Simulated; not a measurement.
# Eu2H3Br (P-3m1): the equilibrium volume, part 3 of 3

At what volume is Eu2H3Br (P-3m1) free of pressure?

DFT PBEsol, scalar-relativistic, plane waves, PAW. Earlier steps stand in the parts before.

**4. Full relaxation once more, on the mesh of the new cell**

Input file input.yaml:

```yaml
crystal:
  lattice:
    - [3.9745034716, 0.0, 0.0]
    - [-1.9872517358, 3.4420209738, 0.0]
    - [0.0, 0.0, 6.8926810286]
  atoms:
    - { symbol: Br, position: [0.0, 0.0, 0.0] }
    - { symbol: Eu, position: [0.6666666667, 0.3333333333, 0.6925275141], spin: 7.18 }
    - { symbol: Eu, position: [0.3333333333, 0.6666666667, 0.3074724859], spin: 7.18 }
    - { symbol: H, position: [0.6666666667, 0.3333333333, 0.3531988549] }
    - { symbol: H, position: [0.3333333333, 0.6666666667, 0.6468011451] }
    - { symbol: H, position: [0.0, 0.0, 0.5] }
basis:
  ecutwfc: 420
kpoints:
  mp_grid: { grid: [9, 9, 6] }
hamiltonian:
  xc: pbesol
scf:
  occupations: { method: gaussian, width: 0.05 }
  lower_state_search: "off"
output:
  forces: true
  stress: true
  eigenvalues: true
  populations: true
  hubbard: { sites: [{ species: Eu, l: f }] }
magnetization:
  spin_polarized: true
relax:
  adjacent_minimum: "off"
  f_tol: 0.005
  max_steps: 80
  cell: { stress_tol: 0.05 }
```

Launch:

```sh
dft run input.yaml --threads 8 --pin off --max-ram 14336MiB --backend cpu --events-out ev --progress --plain --runs-dir out
```

The log of the run:

```text
Warning: RAYON_NUM_THREADS=8 ignored (pool sized by the plan → 8); use --threads N
Eu: projections on atomic orbitals take those of the free atom [Kr 4d10] 4f7 5s2 5p6 5d0 6s2, of charge +0.00 (hamiltonian.pseudopotentials.projection_atoms); the dataset's partial waves leave at most 1.0e-3 of an orbital's norm unspanned inside its sphere
Engine: dft, aarch64-unknown-linux-gnu
Pseudopotentials: kind: paw
Pseudopotential: Br, paw, valence charge 7, recommended cutoff 420 eV (normal), Br.paw
Pseudopotential: Eu, paw, valence charge 17, recommended cutoff 420 eV (normal), Eu.paw
Pseudopotential: H, paw, valence charge 1, recommended cutoff 420 eV (normal), H.paw
Functional definition: PBEsol
  exchange = pbesol_x
  correlation = pbesol_c
Crystal: 6 atoms, lattice volume = 94.294 Å³
Basis set: ecut = 420 eV, 1823 PW (Γ), exchange–correlation on 54×54×96 points (8 copies of the dense FFT grid, shifted against one another)
Bands: 36, of which v1, the nominal top of the filled ones, is band 22 counted from 1 (21 counted from 0)
Symmetry: 12 space group operations
Space group: P-3m1 (ITA 164), of the structure as read, at distance tolerance 4.6e-5 Å
Magnetic group: BNS 164.85 (UNI 1315), of the structure as read, at distance tolerance 4.6e-5 Å
k-points: 62 of 486
Non-local potential: Br, projectors of the file, l = 0: 2, l = 1: 2, l = 2: 2
Non-local potential: Eu, projectors of the file, l = 0: 3, l = 1: 2, l = 2: 2, l = 3: 3
Non-local potential: H, projectors of the file, l = 0: 2, l = 1: 1
PAW form: soft (Blöchl's): semilocal exchange-correlation on the pseudo side does not see the compensation charge
PAW frozen core: Br, regenerated for the run's functional, and the local potential with it (the file was generated under x = pbe(κ = 0.804, μ = 0.2195149727645171), c = pbe(β = 0.06672455060314922))
PAW frozen core: Eu, regenerated for the run's functional, and the local potential with it (the file was generated under x = pbe(κ = 0.804, μ = 0.2195149727645171), c = pbe(β = 0.06672455060314922))
PAW one-centre angular grid: Br, 110 points (default); XC on 64 Gauss nodes
PAW one-centre angular grid: Eu, 590 points (default); XC on 64 Gauss nodes
PAW one-centre angular grid: H, 110 points (default); XC on 64 Gauss nodes
Initial density: superposition of atomic densities (chi_scale 0.1, normalization cell, long waves kept (reshape's long-wave potential 0.63 eV rms))
Starting moments: Σ|m| = 14.36 μB on 2 of 6 sites
Initial wavefunctions: pseudopotential atomic-orbital guess
Functional: x = pbesol(κ = 0.804, μ = 0.12345679012345678), c = pbesol(β = 0.046)
SCF iter   1: F=—  HF=-20118.511018 eV  |F-HF|=—  |Δ(HF+E_count)|=         —  Δρ=2.97e-1 (↑2.97e-1 ↓2.15e-1)  dr2=1.94e1  dr2_m=5.58e1  M=14.000 μB ∫|m|=14.546 μB  β_m=1.00  ethr=3.10e-3  ⟨swp⟩=6.1  Hψ=19954  notcnv=0
preconditioner: auto → Resta (q_TF=auto, 2.403 Å⁻¹)  ε∞=6.2  [insulator: Δε(μ)=0.825 eV  Ē_g=10.599 eV  σ=0.050 eV  W_gap=1.00  n_scr=22 (ndim 8)  ℏωp=24.2 eV  f_vac=0.000  D(μ)=0.00/eV (n_scr^D=0)  ε∞_Penn≈6.2]
spin=Collinear: Resta preconditioning applied to the charge; magnetization (m = ρ↑ − ρ↓) channel mixes plain (no charge-response kernel on spin).
SCF iter   2: F=—  HF=-20103.271663 eV  |F-HF|=—  |Δ(HF+E_count)|=    1.52e1  Δρ=5.18e-2 (↑5.18e-2 ↓3.13e-2)  dr2=6.61e0  dr2_m=1.07e0  M=14.000 μB ∫|m|=14.298 μB  β_m=1.00  ethr=3.10e-3  ⟨swp⟩=3.5  Hψ=12724  notcnv=0  defer=301
SCF iter   3: F=—  HF=-20108.106506 eV  |F-HF|=—  |Δ(HF+E_count)|=    4.83e0  Δρ=1.17e-2 (↑1.17e-2 ↓1.05e-2)  dr2=1.52e0  dr2_m=1.21e-2  M=14.000 μB ∫|m|=14.205 μB  β_m=1.00  ethr=3.10e-3  ⟨swp⟩=3.7  Hψ=11082  notcnv=0  defer=292
SCF iter   4: F=—  HF=-20112.365179 eV  |F-HF|=—  |Δ(HF+E_count)|=    4.26e0  Δρ=1.05e-2 (↑1.05e-2 ↓6.71e-3)  dr2=2.18e-1  dr2_m=1.96e-2  M=14.000 μB ∫|m|=14.188 μB  β_m=0.30  ethr=3.10e-3  ⟨swp⟩=3.7  Hψ=10364  notcnv=0  defer=263
SCF iter   5: F=—  HF=-20116.037721 eV  |F-HF|=—  |Δ(HF+E_count)|=    3.67e0  Δρ=6.35e-3 (↑2.72e-3 ↓6.35e-3)  dr2=7.04e-2  dr2_m=1.07e-2  M=14.000 μB ∫|m|=14.185 μB  β_m=0.30  ethr=4.96e-4  ⟨swp⟩=3.2  Hψ=10535  notcnv=0  defer=253
SCF iter   6: F=—  HF=-20117.250087 eV  |F-HF|=—  |Δ(HF+E_count)|=    1.21e0  Δρ=8.52e-3 (↑8.52e-3 ↓5.47e-3)  dr2=2.19e-2  dr2_m=3.80e-2  M=14.000 μB ∫|m|=14.172 μB  β_m=0.30  ethr=1.60e-4  ⟨swp⟩=4.0  Hψ=10987  notcnv=0  defer=254
SCF iter   7: F=—  HF=-20117.851442 eV  |F-HF|=—  |Δ(HF+E_count)|=   6.01e-1  Δρ=5.18e-3 (↑2.44e-3 ↓5.18e-3)  dr2=2.05e-2  dr2_m=8.33e-3  M=14.000 μB ∫|m|=14.182 μB  β_m=1.00  ethr=4.98e-5  ⟨swp⟩=2.6  Hψ=9585  notcnv=0  defer=252
SCF iter   8: F=—  HF=-20118.161069 eV  |F-HF|=—  |Δ(HF+E_count)|=   3.10e-1  Δρ=2.75e-3 (↑2.75e-3 ↓1.20e-3)  dr2=3.01e-3  dr2_m=3.18e-3  M=14.000 μB ∫|m|=14.179 μB  β_m=0.30  ethr=4.66e-5  ⟨swp⟩=3.1  Hψ=9962  notcnv=0  defer=252
SCF iter   9: F=—  HF=-20118.263771 eV  |F-HF|=—  |Δ(HF+E_count)|=   1.03e-1  Δρ=1.16e-3 (↑1.03e-3 ↓1.16e-3)  dr2=1.72e-4  dr2_m=9.83e-4  M=14.000 μB ∫|m|=14.182 μB  β_m=0.30  ethr=6.84e-6  ⟨swp⟩=2.0  Hψ=7699  notcnv=0  defer=252
Mixer restart at iter 9: flushing history
spin-set hold released at iteration 9 (site moments contracting): the magnetisation degrees of freedom join the quasi-Newton model from the next iteration; the mixer history was flushed
SCF iter  10: F=—  HF=-20118.315143 eV  |F-HF|=—  |Δ(HF+E_count)|=   5.14e-2  Δρ=1.08e-3 (↑7.28e-4 ↓1.08e-3)  dr2=2.01e-4  dr2_m=6.59e-4  M=14.000 μB ∫|m|=14.184 μB  β_m=0.65  ethr=3.90e-7  ⟨swp⟩=2.5  Hψ=8624  notcnv=0  defer=252
SCF iter  11: F=—  HF=-20118.368257 eV  |F-HF|=—  |Δ(HF+E_count)|=   5.31e-2  Δρ=2.65e-3 (↑2.65e-3 ↓2.61e-4)  dr2=4.40e-3  dr2_m=1.81e-3  M=14.000 μB ∫|m|=14.183 μB  β_m=0.47  ethr=3.90e-7  ⟨swp⟩=3.5  Hψ=12242  notcnv=0  defer=252
SCF iter  12: F=—  HF=-20118.367248 eV  |F-HF|=—  |Δ(HF+E_count)|=   1.01e-3  Δρ=6.47e-4 (↑6.47e-4 ↓3.58e-4)  dr2=7.90e-5  dr2_m=2.15e-4  M=14.000 μB ∫|m|=14.186 μB  β_m=0.74  ethr=3.90e-7  ⟨swp⟩=2.6  Hψ=8760  notcnv=0  defer=252
SCF iter  13: F=—  HF=-20118.367338 eV  |F-HF|=—  |Δ(HF+E_count)|=   9.02e-5  Δρ=4.04e-4 (↑4.04e-4 ↓9.65e-5)  dr2=7.78e-5  dr2_m=5.23e-5  M=14.000 μB ∫|m|=14.186 μB  β_m=0.87  ethr=1.79e-7  ⟨swp⟩=2.5  Hψ=6022  notcnv=0  defer=252
SCF iter  14: F=—  HF=-20118.367327 eV  |F-HF|=—  |Δ(HF+E_count)|=   1.13e-5  Δρ=8.23e-6 (↑8.23e-6 ↓6.60e-6)  dr2=1.99e-7  dr2_m=1.95e-8  M=14.000 μB ∫|m|=14.187 μB  β_m=0.93  ethr=1.77e-7  ⟨swp⟩=2.1  Hψ=5601  notcnv=0  defer=252
SCF iter  15: F=-20118.367327 eV  HF=-20118.367327 eV  |F-HF|=4.11e-8  |Δ(HF+E_count)|=   1.46e-7  Δρ=5.44e-6 (↑5.44e-6 ↓2.11e-6)  dr2=6.50e-8  dr2_m=4.10e-9  M=14.000 μB ∫|m|=14.187 μB  ethr=2.27e-10  ⟨swp⟩=15.0  Hψ=28495  notcnv=0
SCF 1 converged in 15 iterations: F = -20118.367327 eV  dr2 = 6.50e-8
relax step   1: F+E_penalty+E_count = -20118.36732663 eV  Δ(F+E_penalty+E_count) = +0.000e0 eV  max|allowed force component| = 2.049e-3 eV/Å  Δτ_max = 0.0000 Å  P = -0.032 GPa  Ω = 94.294 Å³  (15 SCF iters, dr2 threshold 1.00e-7 eV, accepted)
Initial density: handed on by an earlier stage of this run
Starting moments: Σ|m| = 14.36 μB on 2 of 6 sites; this step starts from the density that it was given
Initial wavefunctions: pseudopotential atomic-orbital guess (no wavefunctions were taken with the density)
iter 1 solved again at ethr=1.37e-7 eV; its pass at ethr=3.10e-3 eV (dr2=6.02e-5 eV) is discarded
SCF iter   1: F=—  HF=-20118.367327 eV  |F-HF|=—  |Δ(HF+E_count)|=         —  Δρ=5.98e-6 (↑5.98e-6 ↓2.04e-6)  dr2=7.12e-8  dr2_m=5.61e-9  M=14.000 μB ∫|m|=14.187 μB  β_m=0.30  ethr=1.37e-7  ⟨swp⟩=4.5  Hψ=34666  notcnv=0
preconditioner: auto → Kerker (q_TF=auto, 2.403 Å⁻¹)  [metal: Δε(μ)=0.010 eV  Ē_g=11.789 eV  σ=0.050 eV  W_gap=0.11  n_scr=22 (ndim 8)  ℏωp=24.2 eV  f_vac=0.000  D(μ)=0.31/eV (n_scr^D=0)]
spin=Collinear: Kerker preconditioning applied to the charge; magnetization (m = ρ↑ − ρ↓) channel mixes plain (no charge-response kernel on spin).
SCF iter   2: F=—  HF=-20118.367327 eV  |F-HF|=—  |Δ(HF+E_count)|=   5.16e-7  Δρ=2.53e-6 (↑2.53e-6 ↓1.73e-6)  dr2=2.29e-8  dr2_m=1.82e-9  M=14.000 μB ∫|m|=14.187 μB  β_m=0.29  ethr=1.62e-10  ⟨swp⟩=2.9  Hψ=8037  notcnv=0
SCF iter   3: F=—  HF=-20118.367327 eV  |F-HF|=—  |Δ(HF+E_count)|=  2.18e-11  Δρ=1.61e-6 (↑1.61e-6 ↓1.50e-6)  dr2=1.98e-8  dr2_m=4.67e-10  M=14.000 μB ∫|m|=14.187 μB  β_m=0.64  ethr=5.22e-11  ⟨swp⟩=1.0  Hψ=4464  notcnv=0
SCF iter   4: F=—  HF=-20118.367327 eV  |F-HF|=—  |Δ(HF+E_count)|=   1.27e-9  Δρ=5.26e-7 (↑4.59e-7 ↓5.26e-7)  dr2=3.93e-9  dr2_m=1.65e-11  M=14.000 μB ∫|m|=14.187 μB  β_m=0.82  ethr=4.50e-11  ⟨swp⟩=2.1  Hψ=6173  notcnv=0
SCF iter   5: F=—  HF=-20118.367327 eV  |F-HF|=—  |Δ(HF+E_count)|=  5.06e-10  Δρ=2.04e-7 (↑1.95e-7 ↓2.04e-7)  dr2=5.40e-10  dr2_m=1.02e-11  M=14.000 μB ∫|m|=14.187 μB  β_m=0.78  ethr=8.94e-12  ⟨swp⟩=2.4  Hψ=5797  notcnv=0
SCF iter   6: F=—  HF=-20118.367327 eV  |F-HF|=—  |Δ(HF+E_count)|=  9.09e-11  Δρ=3.87e-7 (↑3.87e-7 ↓1.14e-7)  dr2=2.80e-10  dr2_m=2.97e-11  M=14.000 μB ∫|m|=14.187 μB  β_m=0.89  ethr=1.23e-12  ⟨swp⟩=2.2  Hψ=6576  notcnv=0
SCF iter   7: F=-20118.367327 eV  HF=-20118.367327 eV  |F-HF|=1.82e-11  |Δ(HF+E_count)|=  4.37e-11  Δρ=6.51e-8 (↑4.04e-8 ↓6.51e-8)  dr2=2.54e-11  dr2_m=1.05e-12  M=14.000 μB ∫|m|=14.187 μB  ethr=1.00e-12  ⟨swp⟩=3.8  Hψ=16506  notcnv=0
SCF 2 converged in 7 iterations: F = -20118.367327 eV  dr2 = 2.54e-11
relax step   2: F+E_penalty+E_count = -20118.36732667 eV  Δ(F+E_penalty+E_count) = -3.798e-8 eV  max|allowed force component| = 2.040e-3 eV/Å  Δτ_max = 0.0000 Å  P = -0.032 GPa  Ω = 94.294 Å³  stress off target by 3.55e-2 GPa  SCF on the basis re-selected at this cell (its energy is not comparable with the rows above)  (7 SCF iters)
basis re-selected at this cell: Δ(F+E_penalty+E_count) = -3.798e-8 eV, ΔP = -0.000 GPa vs the last step (what re-selecting the basis moved, of the pressure what is left beyond the Pulay correction that the steps carried, after the strain that the cell walked since its last selection, with what the two solves' SCF thresholds leave and, on support functions, any second-order correction that the steps lacked; it is no measure of the basis error at this ecutwfc). This SCF's stress stands 3.55e-2 GPa from its target on what of the cell is left free (relax.cell.stress_tol is 5.00e-2 GPa) and its largest allowed force component is 2.04e-3 eV/Å (relax.f_tol is 5.00e-3 eV/Å): within both
SCF converged after 7 iterations
Magnetization: 14.0000 μB (29.0000 up, 15.0000 down)
Absolute magnetization: 14.1873 μB (∫|ρ↑−ρ↓|, with the PAW one-centre terms)
Spin contamination: 0.0186 ħ² per cell (⟨S²⟩ above its minimum at these occupations)
Per-site moments (μB) at R_I (Å): [(-0.007596941534474757, 1.2884953154097136), (6.530586542226434, 0.9554426118460229), (6.530586542226436, 0.955442611846023), (0.0008571980272196018, 0.955442611846023), (0.0008571980272179088, 0.9554426118460229), (-0.00788831398386464, 1.03449594613563)]
Free energy (F): -20118.367327 eV
Harris-Foulkes:  -20118.367327 eV  (|F-HF|=1.82e-11)
Internal energy: -20118.366939 eV  (E = F + TS)
E sigma→0 (E₀):  -20118.367133 eV
Entropy (-TS):   -0.000388 eV (-0.065 meV/atom)
Fermi energy:    11.672081 eV
--- Per-component energies (eV) ---
  E_band       = -0.856637
  E_kinetic    = 885.038760
  E_local      = -4285.589909  (includes V_loc(G=0)·N_el)
  E_nonlocal   = 1022.217715
  E_hartree    = 1692.774791
  E_xc         = -644.516582
  E_vxc        = -549.209245  (∫ρ·V_xc dr)
  E_paw        = -14777.160731  (= ΣΔE_a)
  E_vpaw       = -458.860058  (= ΣTr[D̂ρ^β])
  E_aug_tail   = -0.003433  (compensation charges beyond the density's cutoff)
  E_ewald      = -4012.393483
  E_core_change = 1.265933  (= ΣΔE_core)
  E_smearing   = -0.000388  (= −TS)
  E_closure    = 0.000000  (closes the sum)
  Σ components = -20118.367327   (vs F -20118.367327, Δ=0.00e0)
--- Forces (eV/Å), atoms counted from 1 ---
  atom   1  Br    -0.00000000     0.00000000     0.00000000
  atom   2  Eu    -0.00000000     0.00000000    -0.00203993
  atom   3  Eu     0.00000000    -0.00000000     0.00203993
  atom   4  H      0.00000000    -0.00000000     0.00145538
  atom   5  H      0.00000000     0.00000000    -0.00145538
  atom   6  H     -0.00000000     0.00000000     0.00000000
  max |Σ_I F_I| component: 4.63e-18 eV/Å
--- Stress (GPa, compression-positive) ---
       -0.035501      -0.000000      -0.000000
       -0.000000      -0.035501       0.000000
       -0.000000       0.000000      -0.025728
  P = ⅓ Tr σ = -0.0322 GPa (-0.322 kbar)
--- Band table (eV; the first three rows and the last of 124) ---
  k-point 0 ↑: bands = ["-30.3517", "-30.2835", "-9.7000", "-9.0443", "-9.0443", "-9.0069", "-8.9220", "-8.9220", "-6.3510", "4.2620", "4.2702", "6.1988", "6.1988", "6.8030", "9.2641", "10.6620", "10.6910", "10.6910", "10.6938", "10.6938", "10.7304", "10.8045", "10.8045", "10.9293", "10.9402", "10.9402", "10.9438", "10.9482", "11.6571", "12.0162", "12.0162", "12.2391", "12.2632", "12.2632", "13.6106", "13.6106"]
  k-point 1 ↑: bands = ["-30.3515", "-30.2839", "-9.6705", "-9.0510", "-9.0442", "-9.0442", "-8.9222", "-8.9222", "-6.3298", "3.7340", "4.8925", "6.1927", "6.1927", "6.7502", "9.2774", "10.6479", "10.6868", "10.6868", "10.6977", "10.6977", "10.7348", "10.8178", "10.8178", "10.9086", "10.9086", "10.9246", "10.9293", "10.9437", "11.6744", "11.9815", "11.9815", "12.2662", "12.3612", "12.3612", "13.7629", "13.7852"]
  k-point 2 ↑: bands = ["-30.3509", "-30.2845", "-9.5959", "-9.1541", "-9.0439", "-9.0439", "-8.9224", "-8.9224", "-6.2881", "3.3781", "5.5006", "6.1808", "6.1808", "6.5843", "9.3067", "10.6186", "10.6809", "10.6809", "10.7062", "10.7062", "10.7417", "10.8409", "10.8409", "10.8602", "10.8602", "10.8884", "10.9294", "10.9436", "11.7418", "11.8425", "11.8425", "12.1869", "12.7249", "12.7249", "13.3420", "14.1334"]
  k-point 61 ↓: bands = ["-27.2333", "-27.2333", "-7.2843", "-7.2843", "-7.2508", "-7.1460", "-6.7083", "-6.7083", "-5.7774", "4.9310", "4.9310", "5.2913", "7.0141", "7.1864", "7.1864", "13.2248", "13.2248", "13.4460", "14.3283", "14.3283", "14.8336", "15.1670", "15.1670", "15.3487", "15.4152", "15.4152", "15.4331", "15.5123", "15.5123", "15.5409", "15.5409", "15.5785", "15.9993", "15.9993", "16.1510", "16.4143"]
--- Relaxed structure (1 steps of the walk, 1 accepted, 1 SCFs on fresh bases) ---
  F+E_penalty+E_count = -20118.36732667 eV   max|allowed force component| = 2.040e-3 eV/Å   (the final SCF, on the basis selected at the relaxed cell)
  cell:  # Å, volume = 94.2941 Å³
    - [3.9745034715797676, 0.0, 0.0]
    - [-1.9872517357898838, 3.4420209738175216, 0.0]
    - [0.0, 0.0, 6.8926810286]
  atoms:
    - { symbol: Br, position: [0.0, 0.0, 0.0] }
    - { symbol: Eu, position: [0.6666666666666666, 0.3333333333333333, 0.6925275141] }
    - { symbol: Eu, position: [0.3333333333333333, 0.6666666666666666, 0.3074724859] }
    - { symbol: H, position: [0.6666666666666666, 0.3333333333333333, 0.3531988549000001] }
    - { symbol: H, position: [0.3333333333333333, 0.6666666666666666, 0.6468011451000001] }
    - { symbol: H, position: [0.0, 0.0, 0.5000000000000001] }
--- Löwdin populations: 6 sites ---
  site symbol       q [e]    m [muB]
     0     Br      6.8478    -0.0258
     1     Eu     16.9169     7.0637
     2     Eu     16.9169     7.0637
     3      H      1.1006    -0.0353
     4      H      1.1006    -0.0353
     5      H      1.0705    -0.0493
  spilling = 0.001064 (of n_electrons = 44.000000)
--- Occupation matrices: 2 shells (Löwdin-built; ε = 2.00e-2, provisional) ---
  Eu1 f_4F: site group C3v (3m)
  Eu1 f_4F up     Tr n = 6.8729  λ = 0.976 0.976 0.980 0.985 0.985 0.985 0.986  [7× z3 0.14 E(0.57)]
  Eu1 f_4F dn     Tr n = 0.0371  λ = 0.001 0.004 0.004 0.005 0.005 0.007 0.012  [7× z3 0.14 E(0.57)]
  Eu2 f_4F: site group C3v (3m)
  Eu2 f_4F up     Tr n = 6.8729  λ = 0.976 0.976 0.980 0.985 0.985 0.985 0.986  [7× z3 0.14 E(0.57)]
  Eu2 f_4F dn     Tr n = 0.0371  λ = 0.001 0.004 0.004 0.005 0.005 0.007 0.012  [7× z3 0.14 E(0.57)]
  Tr n, λ and their labels are of the run-group-symmetrised matrices; stabiliser: 12 of 24 elements of G0×{1,Θ} (closed), max defect 4.3e-15 at τ = 4.2e-3
```

It took 11 s on 8 threads of Arm Neoverse V2, shared host; peak memory 0.7 GiB.

Step by step:

```tsv
step	energy from step 1 (meV/atom)	largest force component (eV/Å)	pressure (GPa)	volume (Å³/atom)
1	0.0	0.002	-0.03	15.716
2	0.0	0.002	-0.03	15.716
```

Step 1 is the start. Step 2 repeats the geometry before it on a plane-wave basis chosen anew for the final cell, which leaves the energy as it was.

This gives: volume 15.716 Å³/atom, pressure -0.03 GPa, a metal on this mesh, spin moments in the atoms' spheres Eu 6.53 μB.

**5. The volume search in one table**

```tsv
step	level	mesh	relaxed	volume (Å³/atom)	pressure (GPa)
2	PBEsol	6×6×4	nothing	17.123	-3.33
3	PBEsol	9×9×6	all	15.716	-0.03
4	PBEsol	9×9×6	all	15.716	-0.03
```

The cell before and after:

| cell as typed | before | after | change |
| --- | --- | --- | --- |
| a (Å) | 4.083 | 3.975 | -2.6 % |
| b (Å) | 4.083 | 3.975 | -2.6 % |
| c (Å) | 7.117 | 6.893 | -3.2 % |
| volume (Å³/atom) | 17.123 | 15.716 | -8.2 % |
| shortest distance (Å) | 2.377 | 2.316 | -2.6 % |
| space group | P-3m1 | P-3m1 | same |

**6. Outcome**

What follows sums up all 3 parts. Changes of volume or cell count from the first structure of part 1.

```
               quantity                                                                       value
                 volume                                                              15.716 Å³/atom
               pressure                                                                   -0.03 GPa
      conventional cell  a = 3.975 Å, b = 3.975 Å, c = 6.893 Å, α = 90.00°, β = 90.00°, γ = 120.00°
        gap on the mesh                                                                none (metal)
spin moments in spheres                                                                  Eu 6.53 μB
```

In words: From the first run shown, the volume went from 17.12 to 15.72 Å³/atom (-8.2 %) in 3 runs, where the pressure is zero within 0.03 GPa. No U or exact exchange acts on the open f shell of Eu, so the metal found here may be the functional's error. Spin–orbit coupling is left out, though the cell holds Eu; it splits the 4f levels.
